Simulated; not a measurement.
# Hf3B2Ru: a trial structure relaxed, part 2 of 3

Aim: relax a trial structure of Hf3B2Ru and see where it ends.

DFT PBE, scalar-relativistic, plane waves, PAW. The steps go on from the part before.

### 3 Rough relaxation on the coarse mesh

input.yaml reads:

```yaml
crystal:
  lattice:
    - [2.47729233, -4.15086445, 0.0]
    - [2.47729233, 4.15086445, 0.0]
    - [0.0, 0.0, 3.89054319]
  atoms:
    - { symbol: Hf, position: [0.1601293, 0.8398707, 0.0] }
    - { symbol: Hf, position: [0.8398707, 0.1601293, 0.0] }
    - { symbol: Hf, position: [0.0, 0.0, 0.5] }
    - { symbol: B, position: [0.0, 0.5, 0.5] }
    - { symbol: B, position: [0.5, 0.0, 0.5] }
    - { symbol: Ru, position: [0.5, 0.5, 0.0] }
basis:
  ecutwfc: 420
kpoints:
  mp_grid: { grid: [4, 4, 4] }
hamiltonian:
  xc: pbe
scf:
  occupations: { method: gaussian, width: 0.1 }
  lower_state_search: "off"
output:
  forces: true
  stress: true
  eigenvalues: true
relax:
  adjacent_minimum: "off"
  f_tol: 0.04
  max_steps: 70
  cell: { stress_tol: 0.4 }
```

Command:

```console
$ dft run input.yaml --threads 1 --pin off --max-ram 2560MiB --backend cpu --events-out ev --progress --plain --runs-dir out
```

The program printed:

```text
Warning: RAYON_NUM_THREADS=1 ignored (pool sized by the plan → 1); use --threads N
Engine: dft, x86_64-unknown-linux-gnu
Pseudopotentials: kind: paw
Pseudopotential: Hf, paw, valence charge 26, recommended cutoff 420 eV (normal), Hf.paw
Pseudopotential: B, paw, valence charge 3, recommended cutoff 420 eV (normal), B.paw
Pseudopotential: Ru, paw, valence charge 16, recommended cutoff 420 eV (normal), Ru.paw
Functional definition: PBE
  parameter kappa = 0.804
  parameter beta = 0.06672455060314922
  exchange = pbe_x(kappa = kappa, mu = beta*pi^2/3)
  correlation = pbe_c(beta = beta)
Crystal: 6 atoms, lattice volume = 80.012 Å³
Basis set: ecut = 420 eV, 1589 PW (Γ), exchange–correlation on 72×72×54 points (8 copies of the dense FFT grid, shifted against one another)
Bands: 60, of which v1, the nominal top of the filled ones, is band 50 counted from 1 (49 counted from 0)
Symmetry: 8 space group operations
Space group: Cmmm (ITA 65), of the structure as read, at distance tolerance 4.3e-5 Å
k-points: 21 of 64
Non-local potential: Hf, projectors of the file, l = 0: 3, l = 1: 2, l = 2: 2, l = 3: 3
Non-local potential: B, projectors of the file, l = 0: 2, l = 1: 2, l = 2: 1
Non-local potential: Ru, projectors of the file, l = 0: 3, l = 1: 2, l = 2: 2, l = 3: 1
PAW form: soft (Blöchl's): semilocal exchange-correlation on the pseudo side does not see the compensation charge
PAW one-centre angular grid: Hf, 590 points (default); XC on 64 Gauss nodes
PAW one-centre angular grid: B, 110 points (default); XC on 64 Gauss nodes
PAW one-centre angular grid: Ru, 590 points (default); XC on 64 Gauss nodes
Initial density: superposition of atomic densities (neutral atoms: chi_scale 0, normalization atom), corrected by the library's trained network
Initial wavefunctions: pseudopotential atomic-orbital guess
Functional: x = pbe(κ = 0.804, μ = 0.2195149727645171), c = pbe(β = 0.06672455060314922)
SCF iter   1: F=—  HF=-53346.752962 eV  |F-HF|=—  |Δ(HF+E_count)|=         —  Δρ=2.18e-2  dr2=6.92e-1  ethr=1.77e-3  ⟨swp⟩=6.5  Hψ=5185  notcnv=0  defer=4
preconditioner: auto → Kerker (q_TF=auto, 2.832 Å⁻¹)  [metal: Δε(μ)=0.076 eV  Ē_g=15.696 eV  σ=0.100 eV  W_gap=0.40  n_scr=26 (ndim 8)  ℏωp=38.5 eV  f_vac=0.000  D(μ)=5.33/eV (n_scr^D=58)]
SCF iter   2: F=—  HF=-53346.705253 eV  |F-HF|=—  |Δ(HF+E_count)|=   4.77e-2  Δρ=1.04e-2  dr2=1.83e-1  ethr=6.92e-4  ⟨swp⟩=1.7  Hψ=1611  notcnv=0  defer=13
SCF iter   3: F=—  HF=-53346.693570 eV  |F-HF|=—  |Δ(HF+E_count)|=   1.17e-2  Δρ=2.14e-3  dr2=7.76e-3  ethr=1.83e-4  ⟨swp⟩=1.7  Hψ=1424  notcnv=0  defer=13
SCF iter   4: F=—  HF=-53346.694113 eV  |F-HF|=—  |Δ(HF+E_count)|=   5.43e-4  Δρ=9.15e-4  dr2=4.29e-4  ethr=7.76e-6  ⟨swp⟩=3.4  Hψ=2541  notcnv=0  defer=13
SCF iter   5: F=—  HF=-53346.693811 eV  |F-HF|=—  |Δ(HF+E_count)|=   3.02e-4  Δρ=4.05e-4  dr2=8.30e-5  ethr=4.29e-7  ⟨swp⟩=4.5  Hψ=3084  notcnv=0  defer=13
SCF iter   6: F=—  HF=-53346.693844 eV  |F-HF|=—  |Δ(HF+E_count)|=   3.31e-5  Δρ=9.96e-5  dr2=1.02e-5  ethr=8.30e-8  ⟨swp⟩=2.6  Hψ=2323  notcnv=0  defer=18
SCF iter   7: F=—  HF=-53346.693845 eV  |F-HF|=—  |Δ(HF+E_count)|=   1.02e-6  Δρ=3.33e-5  dr2=6.49e-7  ethr=1.02e-8  ⟨swp⟩=3.3  Hψ=2568  notcnv=0  defer=18
SCF iter   8: F=—  HF=-53346.693844 eV  |F-HF|=—  |Δ(HF+E_count)|=   7.66e-7  Δρ=1.40e-5  dr2=1.02e-7  ethr=1.00e-10  ⟨swp⟩=18.8  Hψ=9978  notcnv=0
SCF iter   9: F=-53346.693844 eV  HF=-53346.693844 eV  |F-HF|=9.08e-9  |Δ(HF+E_count)|=   3.26e-8  Δρ=6.37e-6  dr2=2.57e-8  ethr=1.00e-10  ⟨swp⟩=6.8  Hψ=6414  notcnv=0
SCF 1 converged in 9 iterations: F = -53346.693844 eV  dr2 = 2.57e-8
relax step   1: F+E_penalty+E_count = -53346.69384435 eV  Δ(F+E_penalty+E_count) = +0.000e0 eV  max|allowed force component| = 7.184e0 eV/Å  Δτ_max = 0.0000 Å  P = +45.354 GPa  Ω = 80.012 Å³  (9 SCF iters, dr2 threshold 1.00e-7 eV, accepted)
Crystal: 6 atoms, lattice volume = 87.088 Å³
Basis set: ecut = 420 eV, 1679 PW (Γ), exchange–correlation on 72×72×54 points (8 copies of the dense FFT grid, shifted against one another)
Initial density: handed on by an earlier stage of this run
Initial wavefunctions: those handed on with the density
SCF iter   1: F=—  HF=-53351.012646 eV  |F-HF|=—  |Δ(HF+E_count)|=         —  Δρ=6.78e-2  dr2=1.09e1  ethr=3.10e-3  ⟨swp⟩=8.1  Hψ=4803  notcnv=0  defer=3
preconditioner: auto → Kerker (q_TF=auto, 2.792 Å⁻¹)  [metal: Δε(μ)=0.037 eV  Ē_g=15.286 eV  σ=0.100 eV  W_gap=0.20  n_scr=26 (ndim 8)  ℏωp=36.9 eV  f_vac=0.000  D(μ)=4.31/eV (n_scr^D=44)]
SCF iter   2: F=—  HF=-53350.135487 eV  |F-HF|=—  |Δ(HF+E_count)|=   8.77e-1  Δρ=2.97e-2  dr2=2.50e0  ethr=3.10e-3  ⟨swp⟩=2.0  Hψ=1582  notcnv=0  defer=61
SCF iter   3: F=—  HF=-53349.925574 eV  |F-HF|=—  |Δ(HF+E_count)|=   2.10e-1  Δρ=1.45e-2  dr2=2.33e-1  ethr=2.50e-3  ⟨swp⟩=2.2  Hψ=1650  notcnv=0  defer=64
SCF iter   4: F=—  HF=-53349.895922 eV  |F-HF|=—  |Δ(HF+E_count)|=   2.97e-2  Δρ=4.43e-3  dr2=1.68e-2  ethr=2.33e-4  ⟨swp⟩=2.0  Hψ=2536  notcnv=0  defer=61
SCF iter   5: F=—  HF=-53349.886738 eV  |F-HF|=—  |Δ(HF+E_count)|=   9.18e-3  Δρ=3.87e-3  dr2=3.50e-2  ethr=1.68e-5  ⟨swp⟩=2.0  Hψ=2152  notcnv=0  defer=61
SCF iter   6: F=—  HF=-53349.883883 eV  |F-HF|=—  |Δ(HF+E_count)|=   2.85e-3  Δρ=1.29e-3  dr2=2.66e-3  ethr=1.68e-5  ⟨swp⟩=2.0  Hψ=1414  notcnv=0  defer=61
SCF iter   7: F=—  HF=-53349.883719 eV  |F-HF|=—  |Δ(HF+E_count)|=   1.64e-4  Δρ=4.45e-4  dr2=3.12e-4  ethr=2.66e-6  ⟨swp⟩=2.7  Hψ=1955  notcnv=0  defer=61
SCF iter   8: F=—  HF=-53349.883672 eV  |F-HF|=—  |Δ(HF+E_count)|=   4.70e-5  Δρ=2.01e-4  dr2=6.27e-5  ethr=3.12e-7  ⟨swp⟩=2.0  Hψ=2000  notcnv=0  defer=61
SCF iter   9: F=—  HF=-53349.883656 eV  |F-HF|=—  |Δ(HF+E_count)|=   1.59e-5  Δρ=1.09e-4  dr2=1.98e-5  ethr=6.27e-8  ⟨swp⟩=2.0  Hψ=1723  notcnv=0  defer=61
SCF iter  10: F=—  HF=-53349.883653 eV  |F-HF|=—  |Δ(HF+E_count)|=   2.59e-6  Δρ=2.15e-5  dr2=6.01e-7  ethr=6.00e-10  ⟨swp⟩=10.3  Hψ=6660  notcnv=0
SCF iter  11: F=-53349.883653 eV  HF=-53349.883653 eV  |F-HF|=6.17e-8  |Δ(HF+E_count)|=   5.39e-8  Δρ=6.60e-6  dr2=5.98e-8  ethr=6.00e-10  ⟨swp⟩=4.6  Hψ=4721  notcnv=0
SCF 2 converged in 11 iterations: F = -53349.883653 eV  dr2 = 5.98e-8
relax step   2: F+E_penalty+E_count = -53349.88365335 eV  Δ(F+E_penalty+E_count) = -3.190e0 eV  max|allowed force component| = 2.811e0 eV/Å  Δτ_max = 0.1412 Å  P = +20.364 GPa  Ω = 87.088 Å³  energy of the carried Pulay correction = -6.561e-3 eV  (11 SCF iters, dr2 threshold 6.00e-7 eV, accepted)
Crystal: 6 atoms, lattice volume = 93.886 Å³
Basis set: ecut = 420 eV, 1837 PW (Γ), exchange–correlation on 72×72×54 points (8 copies of the dense FFT grid, shifted against one another)
SCF iter   1: F=—  HF=-53351.612563 eV  |F-HF|=—  |Δ(HF+E_count)|=         —  Δρ=5.33e-2  dr2=7.20e0  ethr=3.10e-3  ⟨swp⟩=8.1  Hψ=4406  notcnv=0
preconditioner: auto → Kerker (q_TF=auto, 2.757 Å⁻¹)  [metal: Δε(μ)=0.022 eV  Ē_g=15.184 eV  σ=0.100 eV  W_gap=0.12  n_scr=26 (ndim 8)  ℏωp=35.5 eV  f_vac=0.000  D(μ)=6.99/eV (n_scr^D=70)]
SCF iter   2: F=—  HF=-53351.121200 eV  |F-HF|=—  |Δ(HF+E_count)|=   4.91e-1  Δρ=2.09e-2  dr2=1.34e0  ethr=3.10e-3  ⟨swp⟩=2.0  Hψ=1571  notcnv=0  defer=31
SCF iter   3: F=—  HF=-53351.037960 eV  |F-HF|=—  |Δ(HF+E_count)|=   8.32e-2  Δρ=6.75e-3  dr2=4.67e-2  ethr=1.34e-3  ⟨swp⟩=2.0  Hψ=2070  notcnv=0  defer=55
SCF iter   4: F=—  HF=-53350.983441 eV  |F-HF|=—  |Δ(HF+E_count)|=   5.45e-2  Δρ=4.89e-3  dr2=1.85e-2  ethr=4.67e-5  ⟨swp⟩=2.9  Hψ=2880  notcnv=0  defer=57
SCF iter   5: F=—  HF=-53350.981053 eV  |F-HF|=—  |Δ(HF+E_count)|=   2.39e-3  Δρ=2.21e-3  dr2=8.65e-3  ethr=1.85e-5  ⟨swp⟩=2.0  Hψ=2251  notcnv=0  defer=57
SCF iter   6: F=—  HF=-53350.978659 eV  |F-HF|=—  |Δ(HF+E_count)|=   2.39e-3  Δρ=6.44e-4  dr2=4.56e-4  ethr=8.65e-6  ⟨swp⟩=2.0  Hψ=2113  notcnv=0  defer=57
SCF iter   7: F=—  HF=-53350.978483 eV  |F-HF|=—  |Δ(HF+E_count)|=   1.76e-4  Δρ=4.24e-4  dr2=2.49e-4  ethr=4.56e-7  ⟨swp⟩=2.0  Hψ=2150  notcnv=0  defer=57
SCF iter   8: F=—  HF=-53350.978445 eV  |F-HF|=—  |Δ(HF+E_count)|=   3.82e-5  Δρ=1.40e-4  dr2=3.30e-5  ethr=2.49e-7  ⟨swp⟩=2.5  Hψ=2155  notcnv=0  defer=57
SCF iter   9: F=—  HF=-53350.978441 eV  |F-HF|=—  |Δ(HF+E_count)|=   3.78e-6  Δρ=4.86e-5  dr2=3.74e-6  ethr=3.30e-8  ⟨swp⟩=2.0  Hψ=1797  notcnv=0  defer=57
SCF iter  10: F=-53350.978441 eV  HF=-53350.978441 eV  |F-HF|=1.99e-7  |Δ(HF+E_count)|=   9.60e-8  Δρ=1.53e-5  dr2=2.74e-7  ethr=6.00e-10  ⟨swp⟩=9.8  Hψ=6535  notcnv=0
SCF 3 converged in 10 iterations: F = -53350.978441 eV  dr2 = 2.74e-7
relax step   3: F+E_penalty+E_count = -53350.97844093 eV  Δ(F+E_penalty+E_count) = -1.095e0 eV  max|allowed force component| = 1.424e0 eV/Å  Δτ_max = 0.0749 Å  P = +5.453 GPa  Ω = 93.886 Å³  energy of the carried Pulay correction = -1.236e-2 eV  (10 SCF iters, dr2 threshold 6.00e-7 eV, accepted)
[... from here on, the SCF cycles and remarks between the steps are left out ...]
relax step   4: F+E_penalty+E_count = -53351.22635965 eV  Δ(F+E_penalty+E_count) = -2.479e-1 eV  max|allowed force component| = 4.655e-1 eV/Å  Δτ_max = 0.0764 Å  P = +0.404 GPa  Ω = 96.983 Å³  energy of the carried Pulay correction = -1.486e-2 eV  (10 SCF iters, dr2 threshold 6.00e-7 eV, accepted)
relax step   5: F+E_penalty+E_count = -53351.28504762 eV  Δ(F+E_penalty+E_count) = -5.869e-2 eV  max|allowed force component| = 3.171e-1 eV/Å  Δτ_max = 0.0475 Å  P = -0.535 GPa  Ω = 98.019 Å³  energy of the carried Pulay correction = -1.568e-2 eV  (9 SCF iters, dr2 threshold 6.00e-7 eV, accepted)
relax step   6: F+E_penalty+E_count = -53351.32473245 eV  Δ(F+E_penalty+E_count) = -3.968e-2 eV  max|allowed force component| = 5.229e-1 eV/Å  Δτ_max = 0.1349 Å  P = -0.076 GPa  Ω = 99.595 Å³  energy of the carried Pulay correction = -1.690e-2 eV  (9 SCF iters, dr2 threshold 6.00e-7 eV, accepted)
relax step   7: F+E_penalty+E_count = -53351.36144901 eV  Δ(F+E_penalty+E_count) = -3.672e-2 eV  max|allowed force component| = 2.102e-1 eV/Å  Δτ_max = 0.0679 Å  P = -0.604 GPa  Ω = 98.796 Å³  energy of the carried Pulay correction = -1.629e-2 eV  (8 SCF iters, dr2 threshold 6.00e-7 eV, accepted)
relax step   8: F+E_penalty+E_count = -53351.39676397 eV  Δ(F+E_penalty+E_count) = -3.531e-2 eV  max|allowed force component| = 1.131e-1 eV/Å  Δτ_max = 0.0856 Å  P = -0.446 GPa  Ω = 99.574 Å³  energy of the carried Pulay correction = -1.689e-2 eV  (8 SCF iters, dr2 threshold 6.00e-7 eV, accepted)
relax step   9: F+E_penalty+E_count = -53351.40062813 eV  Δ(F+E_penalty+E_count) = -3.864e-3 eV  max|allowed force component| = 1.392e-2 eV/Å  Δτ_max = 0.0188 Å  P = +0.124 GPa  Ω = 99.050 Å³  energy of the carried Pulay correction = -1.648e-2 eV  (8 SCF iters, dr2 threshold 6.00e-7 eV, accepted)
relax step  10: F+E_penalty+E_count = -53351.42401149 eV  Δ(F+E_penalty+E_count) = -2.338e-2 eV  max|allowed force component| = 1.796e-2 eV/Å  Δτ_max = 0.0000 Å  P = +0.356 GPa  Ω = 99.050 Å³  stress off target by 5.10e-1 GPa  SCF on the basis re-selected at this cell (its energy is not comparable with the rows above)  (7 SCF iters)
relax step  11: F+E_penalty+E_count = -53351.42434494 eV  Δ(F+E_penalty+E_count) = -3.334e-4 eV  max|allowed force component| = 2.027e-3 eV/Å  Δτ_max = 0.0001 Å  P = -0.041 GPa  Ω = 99.328 Å³  energy of the carried Pulay correction = -1.384e-4 eV  (6 SCF iters, dr2 threshold 6.00e-7 eV, accepted)
iter 1 solved again at ethr=1.19e-7 eV; its pass at ethr=3.10e-3 eV (dr2=1.19e-4 eV) is discarded
SCF iter   1: F=—  HF=-53351.424455 eV  |F-HF|=—  |Δ(HF+E_count)|=         —  Δρ=1.23e-5  dr2=1.83e-7  ethr=1.19e-7  ⟨swp⟩=3.2  Hψ=7336  notcnv=0
preconditioner: auto → Kerker (q_TF=auto, 2.731 Å⁻¹)  [metal: Δε(μ)=0.044 eV  Ē_g=15.213 eV  σ=0.100 eV  W_gap=0.24  n_scr=26 (ndim 8)  ℏωp=34.6 eV  f_vac=0.000  D(μ)=3.76/eV (n_scr^D=26)]
SCF iter   2: F=—  HF=-53351.424510 eV  |F-HF|=—  |Δ(HF+E_count)|=   5.52e-5  Δρ=8.25e-6  dr2=8.25e-8  ethr=1.83e-10  ⟨swp⟩=2.6  Hψ=2507  notcnv=0
SCF iter   3: F=—  HF=-53351.424510 eV  |F-HF|=—  |Δ(HF+E_count)|=   1.52e-8  Δρ=3.65e-6  dr2=2.17e-8  ethr=8.25e-11  ⟨swp⟩=3.0  Hψ=2356  notcnv=0
SCF iter   4: F=—  HF=-53351.424510 eV  |F-HF|=—  |Δ(HF+E_count)|=  5.09e-11  Δρ=1.60e-6  dr2=4.66e-9  ethr=2.17e-11  ⟨swp⟩=2.0  Hψ=1946  notcnv=0
iter 5 did not close the SCF: its close was put off for the readings that it lacked (scf_convergence_deferred on its scf_iter line)
SCF iter   5: F=-53351.424510 eV  HF=-53351.424510 eV  |F-HF|=3.64e-10  |Δ(HF+E_count)|=  3.20e-10  Δρ=5.41e-7  dr2=4.43e-10  ethr=4.66e-12  ⟨swp⟩=2.2  Hψ=2237  notcnv=0
SCF iter   6: F=-53351.424510 eV  HF=-53351.424510 eV  |F-HF|=1.82e-10  |Δ(HF+E_count)|=  1.46e-11  Δρ=2.27e-7  dr2=6.72e-11  ethr=1.00e-12  ⟨swp⟩=3.0  Hψ=4819  notcnv=0
SCF 12 converged in 6 iterations: F = -53351.424510 eV  dr2 = 6.72e-11
relax step  12: F+E_penalty+E_count = -53351.42450970 eV  Δ(F+E_penalty+E_count) = -1.648e-4 eV  max|allowed force component| = 2.216e-3 eV/Å  Δτ_max = 0.0000 Å  P = -0.041 GPa  Ω = 99.328 Å³  stress off target by 5.85e-2 GPa  SCF on the basis re-selected at this cell (its energy is not comparable with the rows above)  (6 SCF iters)
basis re-selected at this cell: Δ(F+E_penalty+E_count) = -1.648e-4 eV, ΔP = -0.000 GPa vs the last step (what re-selecting the basis moved, of the pressure what is left beyond the Pulay correction that the steps carried, after the strain that the cell walked since its last selection, with what the two solves' SCF thresholds leave and, on support functions, any second-order correction that the steps lacked; it is no measure of the basis error at this ecutwfc). This SCF's stress stands 5.85e-2 GPa from its target on what of the cell is left free (relax.cell.stress_tol is 4.00e-1 GPa) and its largest allowed force component is 2.22e-3 eV/Å (relax.f_tol is 4.00e-2 eV/Å): within both
SCF converged after 6 iterations
Free energy (F): -53351.424510 eV
Harris-Foulkes:  -53351.424510 eV  (|F-HF|=1.82e-10)
Internal energy: -53351.405701 eV  (E = F + TS)
E sigma→0 (E₀):  -53351.415105 eV
Entropy (-TS):   -0.018809 eV (-3.135 meV/atom)
Fermi energy:    17.375414 eV
--- Per-component energies (eV) ---
  E_band       = -118.417297
  E_kinetic    = 1883.123000
  E_local      = -19134.336641  (includes V_loc(G=0)·N_el)
  E_nonlocal   = -3359.296762
  E_hartree    = 8786.774050
  E_xc         = -1153.407054
  E_vxc        = -1111.986108  (∫ρ·V_xc dr)
  E_paw        = -24405.664132  (= ΣΔE_a)
  E_vpaw       = 4030.531028  (= ΣTr[D̂ρ^β])
  E_aug_tail   = -0.000181  (compensation charges beyond the density's cutoff)
  E_ewald      = -15968.597981
  E_smearing   = -0.018809  (= −TS)
  E_closure    = -0.000000  (closes the sum)
  Σ components = -53351.424510   (vs F -53351.424510, Δ=0.00e0)
--- Forces (eV/Å), atoms counted from 1 ---
  atom   1  Hf     0.00000000    -0.00221608     0.00000000
  atom   2  Hf     0.00000000     0.00221608    -0.00000000
  atom   3  Hf     0.00000000     0.00000000     0.00000000
  atom   4  B      0.00000000     0.00000000     0.00000000
  atom   5  B      0.00000000     0.00000000     0.00000000
  atom   6  Ru     0.00000000     0.00000000     0.00000000
  max |Σ_I F_I| component: 4.34e-19 eV/Å
--- Stress (GPa, compression-positive) ---
       -0.034958       0.000000       0.000000
        0.000000      -0.030416      -0.000000
        0.000000      -0.000000      -0.058519
  P = ⅓ Tr σ = -0.0413 GPa (-0.413 kbar)
--- Band table (eV; the first three rows and the last of 21) ---
  k-point 0: bands = ["-54.5859", "-44.3687", "-43.8815", "-43.7551", "-24.8792", "-24.5344", "-24.4921", "-13.3955", "-13.3768", "-13.1558", "-13.0522", "-12.6643", "-12.4886", "-12.4587", "-12.4493", "-11.8473", "5.5962", "5.5969", "5.6418", "5.6621", "5.6718", "5.7096", "5.7131", "6.1706", "6.1789", "6.1817", "6.1869", "6.1905", "6.1977", "6.2024", "6.2042", "6.2107", "6.2152", "6.2190", "6.2255", "6.2857", "6.2925", "8.1714", "12.6907", "13.0871", "13.6984", "14.4519", "14.9954", "15.2112", "15.4445", "15.9721", "16.0425", "16.1826", "16.3057", "16.5035", "16.8323", "17.8713", "19.0767", "19.9573", "19.9757", "20.5027", "20.7217", "20.8718", "22.2341", "23.0805"]
  k-point 1: bands = ["-54.5859", "-44.3657", "-43.8844", "-43.7549", "-24.8791", "-24.5343", "-24.4932", "-13.3949", "-13.3944", "-13.1840", "-13.0490", "-12.6755", "-12.6274", "-12.4517", "-12.2895", "-11.8498", "5.5956", "5.5973", "5.6404", "5.6625", "5.6673", "5.7095", "5.7133", "6.1731", "6.1804", "6.1815", "6.1834", "6.1950", "6.1977", "6.2017", "6.2046", "6.2094", "6.2099", "6.2232", "6.2246", "6.2871", "6.2906", "8.8352", "11.8861", "12.9254", "14.0307", "14.9091", "15.1721", "15.2359", "15.3657", "15.6371", "15.8447", "16.4742", "16.8733", "17.2104", "17.4930", "17.7594", "18.5697", "19.2654", "19.8170", "20.1005", "20.9993", "21.0469", "21.1184", "21.9385"]
  k-point 2: bands = ["-54.5859", "-44.3627", "-43.8874", "-43.7547", "-24.8790", "-24.5342", "-24.4942", "-13.4094", "-13.3932", "-13.2158", "-13.0457", "-12.7017", "-12.6754", "-12.4328", "-12.2170", "-11.8522", "5.5941", "5.5985", "5.6388", "5.6629", "5.6633", "5.7094", "5.7137", "6.1749", "6.1796", "6.1812", "6.1817", "6.1979", "6.2006", "6.2027", "6.2048", "6.2052", "6.2074", "6.2236", "6.2271", "6.2886", "6.2887", "9.9591", "11.4102", "11.8871", "14.0359", "15.2193", "15.2666", "15.3841", "15.7124", "15.8830", "16.0413", "17.0009", "17.0154", "17.3653", "17.8719", "18.2109", "18.5414", "18.9209", "18.9564", "19.5693", "20.7941", "21.0948", "21.1504", "21.4424"]
  k-point 20: bands = ["-54.5858", "-44.3627", "-43.8885", "-43.7540", "-24.8743", "-24.5349", "-24.4941", "-13.4494", "-13.3912", "-13.3002", "-13.0461", "-12.5674", "-12.5124", "-12.4755", "-12.3573", "-11.8492", "5.5938", "5.5986", "5.6349", "5.6639", "5.6642", "5.7064", "5.7153", "6.1718", "6.1727", "6.1869", "6.1958", "6.1964", "6.1983", "6.2009", "6.2037", "6.2093", "6.2097", "6.2200", "6.2242", "6.2860", "6.2891", "10.7703", "11.7001", "12.5470", "13.1098", "14.3439", "14.4116", "14.4403", "15.7805", "15.9570", "16.1532", "16.2679", "16.7673", "16.9794", "17.4702", "18.3818", "19.0583", "19.0697", "19.9071", "20.5709", "20.6686", "20.6792", "20.8070", "21.3992"]
--- Relaxed structure (10 steps of the walk, 10 accepted, 2 SCFs on fresh bases) ---
  F+E_penalty+E_count = -53351.42450970 eV   max|allowed force component| = 2.216e-3 eV/Å   (the final SCF, on the basis selected at the relaxed cell)
  cell:  # Å, volume = 99.3284 Å³
    - [2.6582968146918655, -4.404918138975845, 0.0]
    - [2.6582968146918655, 4.404918138975845, 0.0]
    - [0.0, 0.0, 4.24133126448076]
  atoms:
    - { symbol: Hf, position: [0.21720764890782052, 0.7827923510921795, 0.0] }
    - { symbol: Hf, position: [0.7827923510921795, 0.21720764890782052, 0.0] }
    - { symbol: Hf, position: [-1.3930620130438988e-19, 1.3930620130438983e-19, 0.49999999999999994] }
    - { symbol: B, position: [5.551115123125783e-17, 0.49999999999999994, 0.49999999999999994] }
    - { symbol: B, position: [0.49999999999999994, 5.551115123125783e-17, 0.49999999999999994] }
    - { symbol: Ru, position: [0.5, 0.5, 0.0] }
```

Run time: 3.7 min. Hardware: 1 thread of Intel Xeon at 2.50GHz (Skylake/Cascade Lake), shared host; peak memory 0.48 GiB.

Step by step:

| step | energy from step 1 (eV/cell) | largest force component (eV/Å) | pressure (GPa) | volume (Å³) |
| --- | --- | --- | --- | --- |
| 1 | 0.0000 | 7.1838 | 45.35 | 80.01 |
| 2 | -3.1898 | 2.8114 | 20.36 | 87.09 |
| 3 | -4.2846 | 1.4239 | 5.45 | 93.89 |
| 4 | -4.5325 | 0.4655 | 0.40 | 96.98 |
| 5 | -4.5912 | 0.3171 | -0.53 | 98.02 |
| 6 | -4.6309 | 0.5229 | -0.08 | 99.60 |
| 7 | -4.6676 | 0.2102 | -0.60 | 98.80 |
| 8 | -4.7029 | 0.1131 | -0.45 | 99.57 |
| 9 | -4.7068 | 0.0139 | 0.12 | 99.05 |
| 10 | -4.7302 | 0.0180 | 0.36 | 99.05 |
| 11 | -4.7305 | 0.0020 | -0.04 | 99.33 |
| 12 | -4.7307 | 0.0022 | -0.04 | 99.33 |

Step 1 is the start. Steps 10, 12 each repeat the geometry before them on a plane-wave basis chosen anew, so the energy can jump there without any move.

Lengths and angles in the start's conventional setting:

|  | before | after | change |
| --- | --- | --- | --- |
| a (Å) | 4.955 | 5.317 | +7.3 % |
| b (Å) | 8.302 | 8.810 | +6.1 % |
| c (Å) | 3.891 | 4.241 | +9.0 % |
| volume (Å³/atom) | 13.34 | 16.55 | +24.1 % |
| shortest distance (Å) | 2.356 | 2.491 | +5.7 % |
| space group (0.01 Å) | Cmmm | Cmmm | same |

The run keeps the 8 symmetry operations of the start, so it could not have lowered the symmetry.

[end of part 2 of 3]
